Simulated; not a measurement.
# ZrC: energies, forces and stress near the listed structure, part 2 of 2

Aim: see how energy, forces, stress and gap of ZrC answer to random distortions, further strains and shifts, distortions that keep the symmetry, other functionals. Nothing is relaxed unless a step says so.

DFT PBE, scalar-relativistic, plane waves, PAW. Earlier steps stand in the parts before.

**5. Variant: xc rpbe, occupations.method fermi_dirac, dr2_threshold 1.0e-05, ecutwfc left out**

File input.yaml:

```yaml
crystal:
  lattice:
    - [3.4795529106, 0.0, 0.0]
    - [-1.7397764553, 3.0133812144, 0.0]
    - [0.0, 0.0, 4.9513309064]
  atoms:
    - { symbol: Zr, position: [0.33333333, 0.66666667, 0.25] }
    - { symbol: Zr, position: [0.66666667, 0.33333333, 0.75] }
    - { symbol: C, position: [0.0, 0.0, 0.0] }
    - { symbol: C, position: [0.0, 0.0, 0.5] }
kpoints:
  mp_grid: { grid: [15, 15, 8] }
hamiltonian:
  xc: rpbe
scf:
  occupations: { method: fermi_dirac, width: 0.1 }
  convergence: { dr2_threshold: 1.0e-05 }
output:
  forces: true
  eigenvalues: true
  stress: true
```

Started as:

```console
$ dft run input.yaml --threads 1 --pin off --max-ram 1331MiB --backend cpu --events-out ev --progress --plain --runs-dir out
```

Standard output (excerpt; [...] marks lines left out):

```text
Warning: scf.convergence.dr2_threshold = 1e-5 eV is looser than this run's default, which is 1e-7 eV or tighter. The error in the forces grows as the threshold's square root, so leave the key out unless less accurate forces are enough
Warning: output.stress: scf.convergence.dr2_threshold = 1e-5 eV is looser than the 4e-10 eV advised for a printed stress (1e-10 eV for each atom of the cell: 4). What an SCF threshold leaves in a stress goes as its square root, and in the free energy as the threshold itself, and one [...]
Warning: RAYON_NUM_THREADS=1 ignored (pool sized by the plan → 1); use --threads N
[...]
Pseudopotentials: kind: paw
Pseudopotential: Zr, paw, valence charge 12, recommended cutoff 420 eV (normal), Zr.paw
Pseudopotential: C, paw, valence charge 4, recommended cutoff 420 eV (normal), C.paw
Functional definition: RPBE
[...]
Crystal: 4 atoms, lattice volume = 51.916 Å³
Basis set: ecut = 420 eV, 1031 PW (Γ), exchange–correlation on 48×48×72 points (8 copies of the dense FFT grid, shifted against one another)
Bands: 20, of which v1, the nominal top of the filled ones, is band 16 counted from 1 (15 counted from 0)
[...]
the search or the solves at the SCF's close seem to have found levels that the self-consistency loop had missed (the run counts 1). By its estimate they hold under 1e-12 electrons; where the run keeps them, the occupations were computed again with them
[...]
SCF converged after 6 iterations
Free energy (F): -8888.256590 eV
[...]
E sigma→0 (E₀):  -8888.246940 eV
Entropy (-TS):   -0.019301 eV (-4.825 meV/atom)
Fermi energy:    15.539845 eV
[...]
--- Forces (eV/Å), atoms counted from 1 ---
  atom   1  Zr     0.00000000     0.00000000     0.00000000
  atom   2  Zr     0.00000000    -0.00000000     0.00000000
  atom   3  C      0.00000000     0.00000000     0.00000000
  atom   4  C     -0.00000000     0.00000000     0.00000000
[...]
--- Stress (GPa, compression-positive) ---
       -2.383698       0.000000       0.000000
       -0.000000      -2.383698       0.000000
        0.000000       0.000000      15.077813
  P = ⅓ Tr σ = 3.4368 GPa (34.368 kbar)
--- Band table (eV; the first three rows and the last of 135) ---
  k-point 0: bands = ["-33.0511", "-32.8889", "-11.6688", "-10.9758", "-10.9758", "-10.8149", "-10.8149", "-10.6359", "3.2059", "7.4924", "9.2357", "11.9799", "11.9799", "14.0158", "14.0158", "16.4850", "16.4966", "16.4966", "16.5652", "16.5652"]
[...]
```

Wall time 19 s (1 thread of an x86-64 CPU, shared host); peak memory 0.42 GiB.

```csv
run,ending,energy change,pressure (GPa),gap (eV),force (eV/Å),cycles,time
step 4,converged,-,0.2,0.00,0.00,6,14 s
variant,converged,not comparable,3.4,0.00,0.00,6,19 s
```

After a change of functional the difference of the totals has no physical meaning; the pressure goes from 0.2 to 3.4 GPa. The smearing changed too.

**6. A change within a subgroup**

The change: strain xx, yy, zz, yz, xz, xy = +0.3, +0.3, +9.3, +0.0, +0.0, +0.0 %; atoms moved by 0.15 Å root mean square, at most 0.15 Å.

File input.yaml:

```yaml
crystal:
  lattice:
    - [3.4027020583, 0.0, 0.0]
    - [-1.7013510291, 2.946826424, 0.0]
    - [0.0, 0.0, 5.7836678454]
  atoms:
    - { symbol: Zr, position: [0.33333333, 0.66666667, 0.2216448966] }
    - { symbol: Zr, position: [0.66666667, 0.33333333, 0.7216448966] }
    - { symbol: C, position: [0.0, 0.0, 0.0283551034] }
    - { symbol: C, position: [0.0, 0.0, 0.5283551034] }
basis:
  ecutwfc: 420
kpoints:
  mp_grid: { grid: [12, 12, 6] }
hamiltonian:
  xc: pbe
scf:
  occupations: { method: gaussian, width: 0.1 }
output:
  forces: true
  stress: true
  eigenvalues: true
```

Started as:

```console
$ dft run input.yaml --threads 1 --pin off --max-ram 1331MiB --backend cpu --events-out ev --progress --plain --runs-dir out
```

Standard output (excerpt; [...] marks lines left out):

```text
Warning: RAYON_NUM_THREADS=1 ignored (pool sized by the plan → 1); use --threads N
[...]
Pseudopotentials: kind: paw
Pseudopotential: Zr, paw, valence charge 12, recommended cutoff 420 eV (normal), Zr.paw
Pseudopotential: C, paw, valence charge 4, recommended cutoff 420 eV (normal), C.paw
Functional definition: PBE
[...]
Crystal: 4 atoms, lattice volume = 57.994 Å³
Basis set: ecut = 420 eV, 1135 PW (Γ), exchange–correlation on 48×48×80 points (8 copies of the dense FFT grid, shifted against one another)
Bands: 20, of which v1, the nominal top of the filled ones, is band 16 counted from 1 (15 counted from 0)
Symmetry: 12 space group operations
Space group: P63mc (ITA 186), of the structure as read, at distance tolerance 3.9e-5 Å
k-points: 76 of 864 (time reversal used)
[...]
SCF converged after 7 iterations
Free energy (F): -8871.661186 eV
[...]
E sigma→0 (E₀):  -8871.660603 eV
Entropy (-TS):   -0.001165 eV (-0.291 meV/atom)
Fermi energy:    13.236805 eV
[...]
--- Forces (eV/Å), atoms counted from 1 ---
  atom   1  Zr     0.00000000     0.00000000     0.80968376
  atom   2  Zr    -0.00000000    -0.00000000     0.80968376
  atom   3  C     -0.00000000    -0.00000000    -0.80968764
  atom   4  C      0.00000000     0.00000000    -0.80968764
[...]
--- Stress (GPa, compression-positive) ---
       -9.499477       0.000000      -0.000000
       -0.000000      -9.499477       0.000000
        0.000000       0.000000     -17.916309
  P = ⅓ Tr σ = -12.3051 GPa (-123.051 kbar)
--- Band table (eV; the first three rows and the last of 76) ---
  k-point 0: bands = ["-35.2991", "-35.2478", "-13.6269", "-13.1308", "-13.1308", "-13.1116", "-13.0865", "-13.0865", "2.1270", "4.6701", "8.1495", "10.9504", "10.9504", "11.9855", "11.9855", "12.4137", "15.1157", "15.1157", "15.3179", "15.3179"]
[...]
```

Run time: 13 s. Hardware: 1 thread of an x86-64 CPU, shared host; peak memory 0.41 GiB.

Sizes of the forces (eV/Å): Zr1 0.81, Zr2 0.81, C3 0.81, C4 0.81.

**7. Another functional, on a distorted cell: r2SCAN**

Against the listed cell: strain xx, yy, zz, yz, xz, xy = +5.1, +5.1, -0.9, +0.0, +0.0, +0.0 %.

File input.yaml:

```yaml
crystal:
  lattice:
    - [3.5660694703, 0.0, 0.0]
    - [-1.7830347351, 3.0883067529, 0.0]
    - [0.0, 0.0, 5.2449817484]
  atoms:
    - { symbol: Zr, position: [0.33333333, 0.66666667, 0.25] }
    - { symbol: Zr, position: [0.66666667, 0.33333333, 0.75] }
    - { symbol: C, position: [0.0, 0.0, 0.0] }
    - { symbol: C, position: [0.0, 0.0, 0.5] }
basis:
  ecutwfc: 500
kpoints:
  mp_grid: { grid: [15, 15, 8] }
hamiltonian:
  xc: r2scan
scf:
  occupations: { method: gaussian, width: 0.1 }
output:
  forces: true
  stress: true
  eigenvalues: true
  populations: true
```

Started as:

```console
$ dft run input.yaml --threads 1 --pin off --max-ram 1331MiB --backend cpu --events-out ev --progress --plain --runs-dir out
```

Standard output (excerpt; [...] marks lines left out):

```text
Warning: RAYON_NUM_THREADS=1 ignored (pool sized by the plan → 1); use --threads N
[...]
Pseudopotentials: kind: paw
Pseudopotential: Zr, paw, valence charge 12, recommended cutoff 500 eV (meta_gga), Zr.paw
Pseudopotential: C, paw, valence charge 4, recommended cutoff 500 eV (meta_gga), C.paw
Functional definition: r2SCAN
[...]
Crystal: 4 atoms, lattice volume = 57.764 Å³
Basis set: ecut = 500 eV, 1507 PW (Γ), exchange–correlation on 108×108×160 points (64 copies of the dense FFT grid, shifted against one another)
Bands: 20, of which v1, the nominal top of the filled ones, is band 16 counted from 1 (15 counted from 0)
Symmetry: 24 space group operations
Space group: P63/mmc (ITA 194), of the structure as read, at distance tolerance 3.9e-5 Å
k-points: 135 of 1800
[...]
Entropy (-TS):   -0.002940 eV (-0.735 meV/atom)
Fermi energy:    13.788959 eV
[...]
--- Forces (eV/Å), atoms counted from 1 ---
  atom   1  Zr     0.00000000     0.00000000     0.00000000
  atom   2  Zr     0.00000000    -0.00000000    -0.00000000
  atom   3  C     -0.00000000     0.00000000    -0.00000000
  atom   4  C     -0.00000000     0.00000000     0.00000000
[...]
--- Stress (GPa, compression-positive) ---
      -23.878852       0.000000      -0.000000
        0.000000     -23.878852      -0.000000
       -0.000000      -0.000000      -9.882526
  P = ⅓ Tr σ = -19.2134 GPa (-192.134 kbar)
--- Band table (eV; the first three rows and the last of 135) ---
  k-point 0: bands = ["-36.9270", "-36.8311", "-14.6283", "-14.1160", "-14.1160", "-14.0166", "-14.0166", "-13.9182", "1.1841", "4.7742", "7.7884", "10.4978", "10.4978", "12.2945", "12.2945", "14.7745", "14.8854", "14.8854", "14.9094", "14.9094"]
[...]
--- Löwdin populations: 4 sites ---
  site symbol       q [e]
     0     Zr     11.2003
     1     Zr     11.2003
     2      C      4.7392
     3      C      4.7392
  spilling = 0.003781 (of n_electrons = 32.000000)
```

It took 44 s on 1 thread of an x86-64 CPU, shared host; peak memory 0.58 GiB.

Site by site:

```csv
atom,Löwdin electrons
Zr1,11.20
Zr2,11.20
C3,4.74
C4,4.74
```

**8. A distortion that keeps the symmetry**

The change: strain xx, yy, zz, yz, xz, xy = -1.9, -1.9, -4.9, +0.0, +0.0, +0.0 %.

input.yaml, as its differences from that of step 7:

```diff
@@ -2,5 +2,5 @@
   lattice:
-    - [3.5660694703, 0.0, 0.0]
-    - [-1.7830347351, 3.0883067529, 0.0]
-    - [0.0, 0.0, 5.2449817484]
+    - [3.3274451998, 0.0, 0.0]
+    - [-1.6637225999, 2.8816520727, 0.0]
+    - [0.0, 0.0, 5.0314752094]
   atoms:
@@ -11,3 +11,3 @@
 basis:
-  ecutwfc: 500
+  ecutwfc: 420
 kpoints:
@@ -15,3 +15,3 @@
 hamiltonian:
-  xc: r2scan
+  xc: pbe
 scf:
```

Started as:

```console
$ dft run input.yaml --threads 1 --pin off --max-ram 1331MiB --backend cpu --events-out ev --progress --plain --runs-dir out
```

Standard output (excerpt; [...] marks lines left out):

```text
Warning: RAYON_NUM_THREADS=1 ignored (pool sized by the plan → 1); use --threads N
[...]
Pseudopotentials: kind: paw
Pseudopotential: Zr, paw, valence charge 12, recommended cutoff 420 eV (normal), Zr.paw
Pseudopotential: C, paw, valence charge 4, recommended cutoff 420 eV (normal), C.paw
Functional definition: PBE
[...]
Crystal: 4 atoms, lattice volume = 48.244 Å³
Basis set: ecut = 420 eV, 953 PW (Γ), exchange–correlation on 48×48×72 points (8 copies of the dense FFT grid, shifted against one another)
Bands: 20, of which v1, the nominal top of the filled ones, is band 16 counted from 1 (15 counted from 0)
Symmetry: 24 space group operations
Space group: P63/mmc (ITA 194), of the structure as read, at distance tolerance 3.6e-5 Å
k-points: 135 of 1800
[...]
SCF iter   1: F=—  HF=-8872.076662 eV  |F-HF|=—  |Δ(HF+E_count)|=         —  Δρ=7.08e-3  dr2=1.58e-2  ethr=1.77e-3  ⟨swp⟩=4.6  Hψ=11326  notcnv=0
[...]
Entropy (-TS):   -0.002870 eV (-0.717 meV/atom)
Fermi energy:    16.586842 eV
[...]
--- Forces (eV/Å), atoms counted from 1 ---
  atom   1  Zr     0.00000000     0.00000000     0.00000000
  atom   2  Zr     0.00000000    -0.00000000     0.00000000
  atom   3  C     -0.00000000     0.00000000     0.00000000
  atom   4  C     -0.00000000     0.00000000    -0.00000000
[...]
--- Stress (GPa, compression-positive) ---
       17.379229       0.000000      -0.000000
        0.000000      17.379229       0.000000
       -0.000000       0.000000      24.375228
  P = ⅓ Tr σ = 19.7112 GPa (197.112 kbar)
--- Band table (eV; the first three rows and the last of 135) ---
  k-point 0: bands = ["-31.5886", "-31.4028", "-10.3856", "-9.4435", "-9.4435", "-9.2958", "-9.2958", "-9.1415", "4.2777", "8.6486", "10.1257", "13.2289", "13.2289", "15.1458", "15.1458", "17.5915", "17.7703", "17.7703", "18.0487", "18.0487"]
[...]
--- Löwdin populations: 4 sites ---
  site symbol       q [e]
     0     Zr     11.3438
     1     Zr     11.3438
     2      C      4.6090
     3      C      4.6090
  spilling = 0.002954 (of n_electrons = 32.000000)
```

Wall time 17 s (1 thread of an x86-64 CPU, shared host); peak memory 0.41 GiB.

Site by site:

```csv
atom,Löwdin electrons
Zr1,11.34
Zr2,11.34
C3,4.61
C4,4.61
```

**9. Summary of results**

The summary covers parts 1 to 2.

```
step                                             case  energy (meV/atom)  pressure (GPa)  largest force (eV/Å)  gap on the mesh (eV)
   2             a distortion that keeps the symmetry               +0.0            24.4                  0.00                  0.00
   3           random moves and strain, cell strained            +462.4*            19.0                  5.72                  0.00
   4             a distortion that keeps the symmetry              -34.7             0.2                  0.00                  0.00
   6                       a change within a subgroup             +82.6*           -12.3                  0.81                  0.00
   7  another functional, on a distorted cell: r2SCAN                n/a           -19.2                  0.00                  0.00
   8             a distortion that keeps the symmetry              -20.6            19.7                  0.00                  0.00
```

Energies are counted from step 2, with the smearing taken to zero; a star marks another k mesh, which can shift energies by itself, so starred rows don't rank against the others. Other atoms or functionals have another zero of energy (n/a). A gap of 0.00 means none on the mesh at this level.

In words: Among the distorted cells of the listed formula and level the largest force, 5.72 eV/Å, acts on Zr1 in step 3. The distorted cells of the listed formula and level show no gap on the mesh.
